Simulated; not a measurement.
# AlGaN2: a line through an energy map, part 3 of 3

How does the energy of AlGaN₂ (P-4m2, No. 115; 8 atoms in the cell) vary with shift of Al1 along [0 0 1], at shift of Al1 along [1 0 0] = −0.192 Å?

DFT PBE, scalar-relativistic, plane waves, PAW. Earlier steps stand in the parts before.

## Step 14: Changing settings: starting moments, accuracy medium, spin_polarized true, ecutwfc left out

Input file input.yaml:

```yaml
crystal:
  lattice:
    - [0.0, 0.0, 4.4629674098]
    - [-3.1681813042, 3.1681813042, 0.0]
    - [-3.1681813042, -3.1681813042, 0.0]
  atoms:
    - { symbol: Al, position: [0.586041408, 0.5303012962, 0.0303012962], spin: 0.2 }
    - { symbol: Al, position: [0.5, 0.0, 0.5], spin: 0.2 }
    - { symbol: Ga, position: [0.0, 0.5, 0.5], spin: 0.2 }
    - { symbol: Ga, position: [0.0, 1.0, 1.0], spin: 0.2 }
    - { symbol: "N", position: [0.7382069778, 0.25, 0.25], spin: 0.2 }
    - { symbol: "N", position: [0.7382069778, 0.75, 0.75], spin: 0.2 }
    - { symbol: "N", position: [0.2617930222, 0.25, 0.75], spin: 0.2 }
    - { symbol: "N", position: [0.2617930222, 0.75, 0.25], spin: 0.2 }
kpoints:
  mp_grid: { grid: [6, 6, 6] }
hamiltonian:
  xc: pbe
  pseudopotentials: { kind: paw, paw: { folder: soft_1 } }
scf:
  occupations: { method: gaussian, width: 0.05 }
output:
  forces: true
  eigenvalues: true
  stress: true
accuracy: medium
magnetization:
  spin_polarized: true
```

The run is started by

```console
$ dft run input.yaml --threads 2 --pin off --max-ram 4096MiB --backend cpu --events-out ev --progress --plain --runs-dir out
```

The program printed:

```text
Warning: RAYON_NUM_THREADS=2 ignored (pool sized by the plan → 2); use --threads N
Engine: dft, x86_64-unknown-linux-gnu
Pseudopotentials: kind: paw
Pseudopotential: Al, paw, valence charge 3, recommended cutoff 420 eV (normal), <dir>
Pseudopotential: Ga, paw, valence charge 13, recommended cutoff 420 eV (normal), <dir>
Pseudopotential: N, paw, valence charge 5, recommended cutoff 420 eV (normal), <dir>
Functional definition: PBE
  parameter kappa = 0.804
  parameter beta = 0.06672455060314922
  exchange = pbe_x(kappa = kappa, mu = beta*pi^2/3)
  correlation = pbe_c(beta = beta)
Crystal: 8 atoms, lattice volume = 89.593 Å³
Basis set: ecut = 420 eV, 1759 PW (Γ), exchange–correlation on 60×60×60 points (8 copies of the dense FFT grid, shifted against one another)
Bands: 35, of which v1, the nominal top of the filled ones, is band 26 counted from 1 (25 counted from 0)
Symmetry: 2 space group operations
Space group: Cm (ITA 8), of the structure as read, at distance tolerance 4.5e-5 Å
Magnetic group: BNS 8.32 (UNI 39), of the structure as read, at distance tolerance 4.5e-5 Å
k-points: 68 of 216 (time reversal used)
Non-local potential: Al, projectors of the file, l = 0: 2, l = 1: 2, l = 2: 1
Non-local potential: Ga, projectors of the file, l = 0: 2, l = 1: 2, l = 2: 3, l = 3: 1
Non-local potential: N, projectors of the file, l = 0: 2, l = 1: 2, l = 2: 1
PAW form: soft (Blöchl's): semilocal exchange-correlation on the pseudo side does not see the compensation charge
PAW one-centre angular grid: Al, 110 points (default); XC on 64 Gauss nodes
PAW one-centre angular grid: Ga, 590 points (default); XC on 64 Gauss nodes
PAW one-centre angular grid: N, 110 points (default); XC on 64 Gauss nodes
Initial density: superposition of atomic densities (chi_scale 0.1, normalization cell, long waves kept (reshape's long-wave potential 0.06 eV rms))
Starting moments: Σ|m| = 1.6 μB on 8 of 8 sites
Initial wavefunctions: pseudopotential atomic-orbital guess
Functional: x = pbe(κ = 0.804, μ = 0.2195149727645171), c = pbe(β = 0.06672455060314922)
SCF iter   1: F=—  HF=-10186.835537 eV  |F-HF|=—  |Δ(HF+E_count)|=         —  Δρ=7.67e-2 (↑5.17e-2 ↓7.67e-2)  dr2=1.40e1  dr2_m=2.70e-1  M=0.000 μB ∫|m|=0.107 μB  β_m=0.30  ethr=3.10e-3  ⟨swp⟩=6.5  Hψ=20650  notcnv=0  defer=9
preconditioner: auto → Resta (q_TF=auto, 2.492 Å⁻¹)  ε∞=3.9  [insulator: Δε(μ)=2.407 eV  Ē_g=16.573 eV  σ=0.050 eV  W_gap=1.00  n_scr=26 (ndim 8)  ℏωp=28.3 eV  f_vac=0.000  D(μ)=0.00/eV (n_scr^D=0)  ε∞_Penn≈3.9]
spin=Collinear: Resta preconditioning applied to the charge; magnetization (m = ρ↑ − ρ↓) channel mixes plain (no charge-response kernel on spin).
SCF iter   2: F=—  HF=-10183.861567 eV  |F-HF|=—  |Δ(HF+E_count)|=    2.97e0  Δρ=4.41e-2 (↑2.78e-2 ↓4.41e-2)  dr2=3.80e0  dr2_m=1.34e-1  M=0.000 μB ∫|m|=0.079 μB  β_m=0.30  ethr=3.10e-3  ⟨swp⟩=2.1  Hψ=10120  notcnv=0  defer=496
SCF iter   3: F=—  HF=-10182.903438 eV  |F-HF|=—  |Δ(HF+E_count)|=   9.58e-1  Δρ=2.00e-2 (↑1.72e-2 ↓2.00e-2)  dr2=5.04e-1  dr2_m=6.73e-2  M=0.000 μB ∫|m|=0.059 μB  β_m=0.30  ethr=3.10e-3  ⟨swp⟩=2.3  Hψ=8297  notcnv=0  defer=496
SCF iter   4: F=—  HF=-10182.800775 eV  |F-HF|=—  |Δ(HF+E_count)|=   1.03e-1  Δρ=7.91e-3 (↑7.91e-3 ↓5.93e-3)  dr2=1.73e-2  dr2_m=3.35e-2  M=0.000 μB ∫|m|=0.046 μB  β_m=0.30  ethr=9.70e-4  ⟨swp⟩=2.1  Hψ=6600  notcnv=0  defer=486
SCF iter   5: F=—  HF=-10182.812664 eV  |F-HF|=—  |Δ(HF+E_count)|=   1.19e-2  Δρ=5.87e-3 (↑5.87e-3 ↓4.07e-3)  dr2=7.25e-3  dr2_m=1.69e-2  M=0.000 μB ∫|m|=0.037 μB  β_m=0.30  ethr=3.33e-5  ⟨swp⟩=2.0  Hψ=7782  notcnv=0  defer=486
SCF iter   6: F=—  HF=-10182.822248 eV  |F-HF|=—  |Δ(HF+E_count)|=   9.58e-3  Δρ=3.43e-3 (↑3.43e-3 ↓3.07e-3)  dr2=4.33e-4  dr2_m=8.54e-3  M=0.000 μB ∫|m|=0.029 μB  β_m=0.30  ethr=1.40e-5  ⟨swp⟩=2.0  Hψ=8076  notcnv=0  defer=486
SCF iter   7: F=—  HF=-10182.823734 eV  |F-HF|=—  |Δ(HF+E_count)|=   1.49e-3  Δρ=2.33e-3 (↑2.33e-3 ↓2.29e-3)  dr2=1.40e-4  dr2_m=4.34e-3  M=0.000 μB ∫|m|=0.023 μB  β_m=0.30  ethr=8.34e-7  ⟨swp⟩=2.5  Hψ=7643  notcnv=0  defer=486
Mixer restart at iter 7: flushing history
spin-set hold released at iteration 7 (site moments contracting): the magnetisation degrees of freedom join the quasi-Newton model from the next iteration; the mixer history was flushed
SCF iter   8: F=—  HF=-10182.824487 eV  |F-HF|=—  |Δ(HF+E_count)|=   7.53e-4  Δρ=1.67e-3 (↑1.67e-3 ↓1.64e-3)  dr2=7.06e-5  dr2_m=2.23e-3  M=0.000 μB ∫|m|=0.018 μB  β_m=0.65  ethr=2.69e-7  ⟨swp⟩=2.2  Hψ=7240  notcnv=0  defer=486
SCF iter   9: F=—  HF=-10182.825323 eV  |F-HF|=—  |Δ(HF+E_count)|=   8.36e-4  Δρ=9.28e-5 (↑9.26e-5 ↓9.28e-5)  dr2=4.52e-6  dr2_m=5.47e-6  M=0.000 μB ∫|m|=0.004 μB  β_m=0.82  ethr=1.36e-7  ⟨swp⟩=2.0  Hψ=7827  notcnv=0  defer=486
SCF iter  10: F=—  HF=-10182.825361 eV  |F-HF|=—  |Δ(HF+E_count)|=   3.72e-5  Δρ=3.76e-5 (↑3.58e-5 ↓3.76e-5)  dr2=1.27e-6  dr2_m=8.23e-7  M=0.000 μB ∫|m|=0.001 μB  β_m=0.87  ethr=8.68e-9  ⟨swp⟩=2.0  Hψ=7751  notcnv=0  defer=486
SCF iter  11: F=—  HF=-10182.825362 eV  |F-HF|=—  |Δ(HF+E_count)|=   8.86e-7  Δρ=2.30e-5 (↑2.30e-5 ↓1.82e-5)  dr2=1.07e-6  dr2_m=9.31e-8  M=0.000 μB ∫|m|=0.001 μB  β_m=0.72  ethr=2.43e-9  ⟨swp⟩=2.0  Hψ=7810  notcnv=0  defer=486
SCF iter  12: F=—  HF=-10182.825361 eV  |F-HF|=—  |Δ(HF+E_count)|=   3.21e-7  Δρ=9.01e-6 (↑8.31e-6 ↓9.01e-6)  dr2=1.69e-7  dr2_m=2.16e-8  M=0.000 μB ∫|m|=0.000 μB  β_m=0.86  ethr=2.07e-9  ⟨swp⟩=2.0  Hψ=7314  notcnv=0  defer=486
SCF iter  13: F=—  HF=-10182.825361 eV  |F-HF|=—  |Δ(HF+E_count)|=   5.95e-8  Δρ=3.73e-6 (↑3.73e-6 ↓1.56e-6)  dr2=2.12e-8  dr2_m=1.67e-9  M=0.000 μB ∫|m|=0.000 μB  β_m=0.81  ethr=1.92e-10  ⟨swp⟩=11.0  Hψ=19911  notcnv=0
SCF iter  14: F=-10182.825361 eV  HF=-10182.825361 eV  |F-HF|=1.09e-11  |Δ(HF+E_count)|=   4.06e-9  Δρ=3.96e-7 (↑3.96e-7 ↓2.68e-7)  dr2=1.67e-10  dr2_m=2.70e-11  M=0.000 μB ∫|m|=0.000 μB  ethr=4.08e-11  ⟨swp⟩=3.0  Hψ=12261  notcnv=0
SCF 1 converged in 14 iterations: F = -10182.825361 eV  dr2 = 1.67e-10
WARN: the starting moments were not kept: the SCF closed with an absolute magnetisation of 7.6e-6 μB, where they sum to 1.6 μB in size (8 sites). That is at most 0.1 of that sum. Measured as dr2_m measures the in/out step, that magnetisation stands 7.1e-12 eV from none, at or under the dr2_threshold of 1.0e-7 eV: it is no larger than a step whose dr2_m would equal this threshold. The system may hold no moment; this SCF shows only that its start led to no more than that. To try another start: raise the starting moments (crystal.atoms[].spin, magnetization.per_species, magnetization.initial_magnetization, or on a non-collinear deck that types none of these the spinor_matrix: blocks that start its atoms; where the total moment is fixed, keep their sum and leave initial_magnetization as it is; typed ones take the place of any that the run laid by itself, positive ones on a crystal's lanthanoids without a Hubbard term where scf.initial_density.shell_occupations: [] is typed) or, if the notice of its spin-set hold's release reads "site moments contracting" or "site moments show no strong build", lengthen the hold (scf.mixing.spin_hold: { on: { confirm: 4 } }). Each may lead to a state that holds a moment. A second SCF, from the converged charge density, with the starting moments and any scf.initial_density.shell_occupations laid on it anew, would have followed, and was not run: the deck does not ask for one (magnetization.retry_lost_moments is false, the default). To let it run, set magnetization.retry_lost_moments: true and run the deck again, where that key's refused combinations let it; where memory then withholds it, that run's warning says so.
SCF converged after 14 iterations
Magnetization: 0.0000 μB (26.0000 up, 26.0000 down)
Absolute magnetization: 0.0000 μB (∫|ρ↑−ρ↓|, with the PAW one-centre terms)
Spin contamination: 0.0000 ħ² per cell (⟨S²⟩ above its minimum at these occupations)
Per-site moments (μB) at R_I (Å): [(-9.249224288614619e-8, 0.7153513057672166), (-1.3205579284150242e-7, 0.7869507625123344), (-1.0721236889772135e-7, 0.8119484233541573), (-1.072123690012791e-7, 0.8119484233541575), (4.56083893065438e-7, 0.7153513057672166), (4.5608389303617384e-7, 0.7153513057672166), (1.6474116927611694e-6, 0.7869507625123344), (9.78661584309502e-7, 0.7869507625123344)]
Free energy (F): -10182.825361 eV
Harris-Foulkes:  -10182.825361 eV  (|F-HF|=1.09e-11)
Internal energy: -10182.825361 eV  (E = F + TS)
E sigma→0 (E₀):  -10182.825361 eV
Fermi energy:    9.130495 eV
--- Per-component energies (eV) ---
  E_band       = -14.905294
  E_kinetic    = 792.247078
  E_local      = -3890.120476  (includes V_loc(G=0)·N_el)
  E_nonlocal   = -19.617598
  E_hartree    = 2248.530986
  E_xc         = -441.755132
  E_vxc        = -474.499296  (∫ρ·V_xc dr)
  E_paw        = -5444.640350  (= ΣΔE_a)
  E_vpaw       = -919.979768  (= ΣTr[D̂ρ^β])
  E_aug_tail   = 0.003266  (compensation charges beyond the density's cutoff)
  E_ewald      = -3427.473135
  E_smearing   = -0.000000  (= −TS)
  E_closure    = 0.000000  (closes the sum)
  Σ components = -10182.825361   (vs F -10182.825361, Δ=0.00e0)
--- Forces (eV/Å), atoms counted from 1 ---
  atom   1  Al     1.22625711     0.00000000    -5.93650901
  atom   2  Al    -0.84270906     0.00000000    -1.05492439
  atom   3  Ga    -0.17209622    -0.82813686     1.65508900
  atom   4  Ga    -0.17209622     0.82813686     1.65508900
  atom   5  N      0.07378433    -2.00206412     1.26852517
  atom   6  N      0.07378433     2.00206412     1.26852517
  atom   7  N     -0.27669743     0.00000000     0.36360267
  atom   8  N      0.08977303     0.00000000     0.78060527
  max |Σ_I F_I| component: 2.88e-6 eV/Å
--- Stress (GPa, compression-positive) ---
        1.916460       0.000000      -0.409994
        0.000000      11.327623       0.000000
       -0.410009       0.000000      -0.777680
  P = ⅓ Tr σ = 4.1555 GPa (41.555 kbar)
--- Band table (eV; the first three rows and the last of 136) ---
  k-point 0 ↑: bands = ["-7.4569", "-6.2911", "-5.9899", "-5.6896", "-5.0447", "-5.0351", "-5.0158", "-4.9797", "-4.8788", "-4.8755", "-4.8440", "-3.8397", "-3.6908", "-3.1873", "1.9839", "2.5547", "3.0437", "5.2717", "5.6695", "5.7853", "5.8404", "6.0116", "6.2398", "7.8757", "8.1252", "8.4593", "9.8017", "10.9647", "11.9624", "12.1723", "14.2682", "15.4100", "16.1755", "19.1021", "19.1330"]
  k-point 1 ↑: bands = ["-7.3524", "-6.3262", "-5.9880", "-5.6926", "-5.0405", "-5.0244", "-5.0184", "-4.9612", "-4.9062", "-4.8847", "-4.8533", "-3.9639", "-3.6594", "-3.2534", "2.2300", "2.6746", "3.2079", "5.0345", "5.4602", "5.5397", "5.7097", "6.0534", "6.2053", "7.5426", "7.8020", "8.1832", "10.3709", "11.5330", "12.4961", "12.6356", "14.5601", "15.7812", "16.4873", "18.6540", "19.2695"]
  k-point 2 ↑: bands = ["-7.0732", "-6.4529", "-5.9833", "-5.7018", "-5.0435", "-4.9956", "-4.9846", "-4.9676", "-4.9136", "-4.9052", "-4.8701", "-4.3540", "-3.5858", "-3.2674", "2.7396", "2.9820", "3.6451", "4.5433", "4.9082", "5.0579", "5.3827", "6.3261", "6.3961", "6.5666", "7.4355", "7.7495", "11.4264", "12.5858", "13.6513", "13.7744", "15.1643", "16.3720", "17.2912", "17.9601", "18.8024"]
  k-point 67 ↓: bands = ["-6.6840", "-6.4231", "-6.0763", "-5.6965", "-5.0295", "-5.0012", "-4.9254", "-4.9159", "-4.9153", "-4.8952", "-4.4565", "-4.0737", "-4.0130", "-3.4226", "0.7985", "1.6731", "1.7452", "2.5433", "6.1203", "6.8947", "6.9956", "7.3262", "7.3958", "7.6507", "7.9982", "8.3011", "12.7951", "13.1336", "13.8764", "14.3503", "15.7492", "17.1006", "17.5687", "17.6718", "17.7407"]
```

Run time: 26 s. Hardware: 2 threads of Intel Xeon Platinum 8488C (Sapphire Rapids), shared host; peak memory 0.58 GiB.

```tsv
run	ending	energy change	pressure (GPa)	gap (eV)	force (eV/Å)	cycles	time
step 13	converged	0	4.2	1.34	6.06	10	9.8 s
variant	converged	0.0 meV/atom	4.2	1.34	6.06	14	26 s
```

With the changed spin polarisation and accuracy level the energy stays within 0.5 meV/atom: no moment survives, so both runs end on the same non-magnetic state.

## Step 15: Point (−0.192 Å, 0.480 Å)

Input file input.yaml:

```yaml
crystal:
  lattice:
    - [0.0, 0.0, 4.4629674098]
    - [-3.1681813042, 3.1681813042, 0.0]
    - [-3.1681813042, -3.1681813042, 0.0]
  atoms:
    - { symbol: Al, position: [0.6075517601, 0.5303012962, 0.0303012962] }
    - { symbol: Al, position: [0.5, 0.0, 0.5] }
    - { symbol: Ga, position: [0.0, 0.5, 0.5] }
    - { symbol: Ga, position: [0.0, 1.0, 1.0] }
    - { symbol: "N", position: [0.7382069778, 0.25, 0.25] }
    - { symbol: "N", position: [0.7382069778, 0.75, 0.75] }
    - { symbol: "N", position: [0.2617930222, 0.25, 0.75] }
    - { symbol: "N", position: [0.2617930222, 0.75, 0.25] }
basis:
  ecutwfc: 420
kpoints:
  mp_grid: { grid: [6, 6, 6] }
hamiltonian:
  xc: pbe
  pseudopotentials: { kind: paw, paw: { folder: soft_1 } }
scf:
  occupations: { method: gaussian, width: 0.05 }
output:
  forces: true
  stress: true
  eigenvalues: true
```

The run is started by

```console
$ dft run input.yaml --threads 2 --pin off --max-ram 4096MiB --backend cpu --events-out ev --progress --plain --runs-dir out
```

The program printed, cut to the lines that bear on the results:

```text
[...]
SCF converged after 10 iterations
Free energy (F): -10182.200673 eV
[...]
E sigma→0 (E₀):  -10182.200673 eV
Fermi energy:    9.088395 eV
[...]
--- Forces (eV/Å), atoms counted from 1 ---
  atom   1  Al     0.81970979     0.00000000    -7.01672382
  atom   2  Al    -0.83011330     0.00000000    -1.25918886
  atom   3  Ga    -0.20348798    -0.87346856     2.02110149
[...]
  atom   5  N      0.19738962    -2.81649981     1.51654701
  atom   6  N      0.19738962     2.81649981     1.51654701
  atom   7  N     -0.14088388     0.00000000     0.29310581
  atom   8  N      0.16350313     0.00000000     0.90754695
[...]
--- Stress (GPa, compression-positive) ---
        3.312890       0.000000      -0.818702
        0.000000      16.492794       0.000000
       -0.818697       0.000000      -1.855579
  P = ⅓ Tr σ = 5.9834 GPa (59.834 kbar)
--- Band table (eV; the first three rows and the last of 68) ---
[...]
```

Run time: 12 s. Hardware: 2 threads of Intel Xeon Platinum 8488C (Sapphire Rapids), shared host; peak memory 0.47 GiB.

On the map this point reads 2.04 eV.

## Step 16: Results

The summary covers parts 1 to 3.

```
shift of Al1 along [0 0 1] (Å)  step  energy (eV)  slope (eV per Å)  pressure (GPa)  band gap on the k-mesh (eV)  largest force on an atom (eV/Å)
                        −0.480     3         3.15              −9.7            10.1                         1.66                             16.1
                        −0.384     4         2.27              −8.5             7.4                         1.92                             13.5
                        −0.288     5         1.53              −6.9             5.1                         2.16                             10.9
                        −0.192     6         0.96              −5.0             3.3                         2.34                              8.3
                        −0.096     8         0.57              −3.1             2.0                         2.43                              6.0
                         0.000     9         0.37              −1.0             1.3                         2.35                              4.1
                         0.096    10         0.37               1.0             1.2                         2.16                              3.2
                         0.192    11         0.56               2.8             1.7                         1.92                              3.7
                         0.288    12         0.91               4.5             2.7                         1.64                              4.8
                         0.384    13         1.42               5.9             4.2                         1.34                              6.1
                         0.480    15         2.04               7.0             6.0                         1.05                              7.1
```

Energies count from the relaxed crystal. Slopes come from the forces (and the stress, where the cell changes), not from differences of energies.

```tsv
run	outcome
step 7, run with accuracy high (against step 6)	0.0 meV/atom
step 14, run with starting moments, accuracy medium, spin_polarized true, ecutwfc left out (against step 13)	0.0 meV/atom
```

**Reading.** The lowest point computed on the line is at 0.096 Å, 0.37 eV from the zero. Energies and slopes round the minimum, fitted together, put the minimum at 0.0485 Å, with a curvature of about 21 eV per Å². The highest point computed, at −0.480 Å, lies 2.78 eV above the lowest. This is one cut through a surface in two coordinates; the map's lowest point lies off it. A rigid map gives upper bounds: relaxing the other coordinates can only lower a point. The host is rigid and the atom is kept to this plane, so wells and barriers of the map are not those of diffusion. Where forces pass 15 eV/Å atoms stand far too close, the PAW spheres overlap strongly and those numbers are rough.

These are semilocal Kohn-Sham gaps, which aren't the measured quantity. Such gaps usually fall short of the measured ones.
